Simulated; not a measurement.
**NaAg3 (Pm-3m): relaxation of the ions**

Where do the atoms of NaAg3 (Pm-3m) settle in the given cell? Wanted for NaAg3 (Pm-3m): a relaxation of the ions.

All numbers are computed with the Python package of the program. Level of theory: DFT PBEsol, plane waves, PAW.

## (1) The system

The structure is cubic, space group Pm-3m (No. 221). Conventional cell: a = 4.244 Å, b = 4.244 Å, c = 4.244 Å, α = 90.00°, β = 90.00°, γ = 90.00°. Around Na (site symmetry m-3m) lie 12 Ag at 3.00 Å. Around Ag (site symmetry 4/mmm) lie 4 Na at 3.00 Å and 8 Ag at 3.00 Å.

No structure file is read: the coordinates are typed or built in the script.

## (2) The script

Contents of run_relax.py:

```python
# -*- coding: utf-8 -*-
"""Relax the ions of NaAg3 at fixed cell."""

import warnings

import dft
from ase import Atoms
from ase.data import atomic_numbers
from ase.io import write
from ase.neighborlist import neighbor_list
import matplotlib.pyplot as plt
import numpy as np
from pymatgen.core import Lattice, Structure
from pymatgen.io.ase import AseAtomsAdaptor
import spglib

params = {
    "xc": "PBEsol",
    "width_ev": 0.1,
}

warnings.simplefilter("ignore", dft.DeckWarning)

pmg_structure = Structure(
    Lattice([[4.24419, 0.0, 0.0], [0.0, 4.24419, 0.0], [0.0, 0.0, 4.24419]]),
    ["Na", "Ag", "Ag", "Ag"],
    [
        [0.0, 0.0, 0.0],
        [0.0, 0.5, 0.5],
        [0.5, 0.0, 0.5],
        [0.5, 0.5, 0.0],
    ],
)
cell = dft.Crystal.from_ase(AseAtomsAdaptor.get_atoms(pmg_structure))
# a displaced start

calculation = (
    cell.move(0, to=[0.03534, 0.0, 0.0]).calculation()
    .basis(16 * dft.Ha)
    .functional(params["xc"])
    .occupations(dft.OccupationsMethod.COLD, width=params["width_ev"])
    .kpoints(5)
    .relax()
    .density()
)
steps = []


def follow(event):
    if event["event"] != "relax_step":
        return
    row = event["data"]
    steps.append(row)
    print(f"step {row['step']:3d}  E = {row['lagrangian_ev']:.5f} eV  largest force component = {row['allowed_force_max_ev_ang']:.4f} eV/A")


out = calculation.session().plan(threads=1).execute(on_event=follow)
summary = out.report

first, last = steps[0], steps[-1]
symbols = [site.symbol for site in out.lattice.sites]
print(f"energy gained {first['lagrangian_ev'] - last['lagrangian_ev']:.4f} eV in {len(steps) - 1} steps")

relaxed = Atoms(symbols, positions=[site.position_ang for site in out.lattice.sites], cell=out.lattice.cell_ang, pbc=True)
write("relaxed.extxyz", relaxed, format="extxyz")

final = Atoms(symbols, positions=last["positions_ang"], cell=out.lattice.cell_ang, pbc=True)
i, j, d = neighbor_list("ijd", final, 4.5)
print("neighbours within 1.2 times the shortest distance of each atom (A)")
for atom in range(len(final)):
    near = [m for m in np.argsort(d) if i[m] == atom]
    shell = [m for m in near if d[m] < 1.2 * d[near[0]]]
    print(f"{symbols[atom]}{atom} ({len(shell)}):", ", ".join(f"{symbols[j[m]]} {d[m]:.3f}" for m in shell))

fractions = [site.position_frac for site in out.lattice.sites]
numbers = [atomic_numbers[s] for s in symbols]
for tolerance in (1e-3, 1e-2, 1e-1):
    print(f"space group at {tolerance} A:", spglib.get_spacegroup((out.lattice.cell_ang, fractions, numbers), symprec=tolerance))

print("relaxed fractional positions")
for site in out.lattice.sites:
    print(f"  {site.symbol:2s}", " ".join(f"{v % 1:8.5f}" for v in np.round(site.position_frac, 5)))

print(f"free energy      {summary['free_energy_ev']:.5f} eV")
print(f"per atom         {summary['free_energy_ev'] / len(out.lattice.sites):.5f} eV")
print(f"SCF iterations   {summary['n_iterations']}  (converged: {summary['converged']})")

field = sum(channel.density_e_per_ang3 for channel in out.density().channels[:2])
fig, ax = plt.subplots(figsize=(4, 3.4))
shown = ax.imshow(np.log10(np.clip(field[:, :, 0].T, 1e-3, None)), origin="lower", extent=(0, 1, 0, 1))
fig.colorbar(shown, label="log10 density (e/A^3)")
ax.set(xlabel="fraction of grid vector 1", ylabel="fraction of grid vector 2")
fig.savefig("density_plane.png", dpi=100)
print(f"plane through the origin: {field[:, :, 0].min():.4f} to {field[:, :, 0].max():.4f} e/A^3")
```

## (3) The calls as engine input

The package turns the script's settings into the engine's input:

```yaml
crystal:
  lattice:
    - [4.24419, 0.0, 0.0]
    - [0.0, 4.24419, 0.0]
    - [0.0, 0.0, 4.24419]
  atoms:
    - { symbol: Na, position: [0.03534, 0.0, 0.0] }
    - { symbol: Ag, position: [0.0, 0.5, 0.5] }
    - { symbol: Ag, position: [0.5, 0.0, 0.5] }
    - { symbol: Ag, position: [0.5, 0.5, 0.0] }
basis:
  ecutwfc: 435.382179935808
kpoints:
  mp_grid:
    grid: [5, 5, 5]
hamiltonian:
  xc: pbesol
scf:
  occupations:
    method: cold
    width: 0.1
relax: {}
output:
  write_density: true
```

## (4) Running it

Command:

```sh
> python run_relax.py
```

The log of the run:

```text
step   1  E = -24042.29934 eV  largest force component = 0.4530 eV/A
step   2  E = -24042.33276 eV  largest force component = 0.0386 eV/A
step   3  E = -24042.33311 eV  largest force component = 0.0174 eV/A
step   4  E = -24042.33319 eV  largest force component = 0.0009 eV/A
energy gained 0.0338 eV in 3 steps
neighbours within 1.2 times the shortest distance of each atom (A)
Na0 (12): Ag 3.001, Ag 3.001, Ag 3.001, Ag 3.001, Ag 3.001, Ag 3.001, Ag 3.001, Ag 3.001, Ag 3.001, Ag 3.001, Ag 3.001, Ag 3.001
Ag1 (12): Ag 3.001, Ag 3.001, Ag 3.001, Ag 3.001, Na 3.001, Na 3.001, Na 3.001, Na 3.001, Ag 3.001, Ag 3.001, Ag 3.001, Ag 3.001
Ag2 (12): Ag 3.001, Ag 3.001, Na 3.001, Na 3.001, Ag 3.001, Ag 3.001, Ag 3.001, Ag 3.001, Na 3.001, Na 3.001, Ag 3.001, Ag 3.001
Ag3 (12): Ag 3.001, Ag 3.001, Na 3.001, Na 3.001, Ag 3.001, Ag 3.001, Ag 3.001, Ag 3.001, Na 3.001, Na 3.001, Ag 3.001, Ag 3.001
space group at 0.001 A: P4mm (99)
space group at 0.01 A: Pm-3m (221)
space group at 0.1 A: Pm-3m (221)
relaxed fractional positions
  Na  0.00890  0.00000  0.00000
  Ag  0.00874  0.50000  0.50000
  Ag  0.50885  0.00000  0.50000
  Ag  0.50885  0.50000  0.00000
free energy      -24042.33319 eV
per atom         -6010.58330 eV
SCF iterations   4  (converged: True)
plane through the origin: 0.0577 to 21.0461 e/A^3
```

It took 14 s on 1 thread of Arm Neoverse V1, shared host; peak memory 0.48 GiB.

It wrote relaxed.extxyz:

```xyz
4
Lattice="4.24419 0.0 0.0 0.0 4.24419 0.0 0.0 0.0 4.24419" Properties=species:S:1:pos:R:3 pbc="T T T"
Na       0.03777305      -0.00000000       0.00000000
Ag       0.03710815       2.12209500       2.12209500
Ag       2.15964924       0.00000000       2.12209500
Ag       2.15964924       2.12209500       0.00000000
```

Lines on the test bed's own set-up are left out of the output.

A comment line of the script is reworded here; the code is as run.

## (5) What the engine kept of the run

From the engine's report, whether the script printed it or not:

```tsv
item	value
SCF cycles in all	20
k-points solved	18
plane waves	1575
bands	40
valence electrons	66
free energy (eV)	-24042.33319
Fermi level (eV)	12.182
lowest empty less highest filled level on the mesh, by band count (eV)	-2.432
```

## (6) Path of the relaxation

Relaxation path:

| step | E - E(step 1) (eV/cell) | largest force component (eV/Å) |
| --- | --- | --- |
| 1 | 0.0000 | 0.4530 |
| 2 | -0.0334 | 0.0386 |
| 3 | -0.0338 | 0.0174 |
| 4 | -0.0338 | 0.0009 |

Step 1 is the start.

## (7) Results

```
                    quantity                                value
                 free energy  -24042.3332 eV (-6010.5833 eV/atom)
     moves of the relaxation                                    3
               energy gained                         8.5 meV/atom
last largest force component                          0.0009 eV/Å
```

After 3 moves the largest shift is 0.112 Å, of atom 1 (Na). The script had first distorted the structure, so the gain undoes that, in part or whole. Within 0.02 Å the atoms end in space group Pm-3m, from P4mm at the start. For a metal this k-point mesh is coarse: on a finer one energies can move by several to tens of meV an atom and pressures by half a GPa or more, differences at one mesh by less. Energies along a relaxation are free energies. A last row that repeats the one before re-solves the same geometry more tightly. Grid values close to the nuclei reflect the PAW or pseudopotential construction, not the all-electron fields. This cell is a computed structure, which may not be the phase found in nature.
